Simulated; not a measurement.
Geometry optimisation, DFT PBE, scalar-relativistic, plane waves, PAW.

Input file:

```yaml
crystal:
  lattice:
    - [5.70948, 0.0, 0.0]
    - [-2.85474, 4.944555, 0.0]
    - [0.0, 0.0, 15.20207]
  atoms:
    - { symbol: W, position: [0.0, 0.0, 0.06578052] }
    - { symbol: C, position: [0.33333333, 0.16666666, 0.15791863] }
    - { symbol: W, position: [0.0, 0.0, 0.25005674] }
    - { symbol: C, position: [0.33333333, 0.16666666, 0.34219485] }
    - { symbol: W, position: [-1.0e-08, 0.49999997, 0.06578052] }
    - { symbol: C, position: [0.33333331, 0.66666663, 0.15791863] }
    - { symbol: W, position: [-1.0e-08, 0.49999997, 0.25005674] }
    - { symbol: C, position: [0.33333331, 0.66666663, 0.34219485] }
    - { symbol: W, position: [0.5, 0.0, 0.06578052] }
    - { symbol: C, position: [0.83333333, 0.16666666, 0.15791863] }
    - { symbol: W, position: [0.5, 0.0, 0.25005674] }
    - { symbol: C, position: [0.83333333, 0.16666666, 0.34219485] }
    - { symbol: W, position: [0.49999999, 0.49999997, 0.06578052] }
    - { symbol: C, position: [0.83333331, 0.66666663, 0.15791863] }
    - { symbol: W, position: [0.49999999, 0.49999997, 0.25005674] }
    - { symbol: C, position: [0.83333331, 0.66666663, 0.34219485] }
    - { symbol: Si, position: [0.99999997, 0.99999994, 0.43428757] }
    - { symbol: H, position: [1.28918522, 1.21147222, 0.44889084] }
    - { symbol: H, position: [0.78852964, 1.07770752, 0.44889084] }
    - { symbol: H, position: [0.92228506, 0.71082009, 0.44889084] }
basis:
  ecutwfc: 420.0
kpoints:
  mp_grid: { grid: [3, 3, 1] }
hamiltonian:
  xc: pbe
  pseudopotentials: { kind: paw, paw: { folder: soft_1 } }
scf:
  occupations: { method: gaussian, width: 0.05 }
  lower_state_search: "off"
relax:
  f_tol: 0.03
  max_steps: 60
  adjacent_minimum: "off"
  constraints: [{ sites: [0, 4, 8, 12] }]
```

Run as:

```bash
$ dft run input.yaml --threads 2 --pin off --max-ram 5120MiB --backend cpu --events-out ev --progress --plain --runs-dir out
```

Question: Where does it end, and by what steps?

Answer: The forces met the threshold. Limits of this set-up: coarse k mesh, thin slab, slab without dipole correction, odd electron count without spin. After 10 steps the energy has fallen by 6.595 eV; H19 moved furthest, 1.01 Å. Parted: Si17–H18 (1.50 → 2.12 Å), Si17–H19 (1.50 → 2.12 Å), Si17–H20 (1.50 → 2.12 Å). Joined: C4–H18 (1.68 → 1.10 Å), C12–H19 (1.68 → 1.10 Å), C16–H20 (1.68 → 1.10 Å).

| step | energy less start (eV) | largest force component (eV/Å) | accepted |
| --- | --- | --- | --- |
| 0 | 0.0000 | 4.936 | yes |
| 1 | -2.0856 | 1.530 | yes |
| 2 | -3.1548 | 2.598 | yes |
| 3 | -4.6600 | 2.812 | yes |
| 4 | -5.8360 | 2.118 | yes |
| 5 | -6.0304 | 3.270 | yes |
| 6 | -6.5597 | 0.348 | yes |
| 7 | -6.5850 | 0.186 | yes |
| 8 | -6.5933 | 0.129 | yes |
| 9 | -6.5950 | 0.044 | yes |
| 10 | -6.5952 | 0.005 | yes |

```xyz
20
Lattice="5.7095 0.0000 0.0000 -2.8547 4.9446 0.0000 0.0000 0.0000 15.2021" Properties=species:S:1:pos:R:3
W 0.000 0.000 1.000
C 1.423 0.821 2.347
W 0.000 0.000 3.867
C 1.437 0.830 5.189
W -1.427 2.472 1.000
C 0.000 3.296 2.353
W -1.421 2.476 3.842
C 0.000 3.296 5.007
W 2.855 0.000 1.000
C 4.287 0.821 2.347
W 2.855 -0.007 3.842
C 4.272 0.830 5.189
W 1.427 2.472 1.000
C 2.855 3.302 2.347
W 1.421 2.476 3.842
C 2.855 3.285 5.189
Si 2.855 4.945 6.372
H 4.685 6.002 6.190
H 1.023 6.001 6.190
H 2.855 2.830 6.190
```

Whether the end is a true minimum wasn't checked by a vibrational analysis.

Run time: 42 s on 2 threads of Arm Neoverse V2 (shared host), peak memory 0.75 GiB.
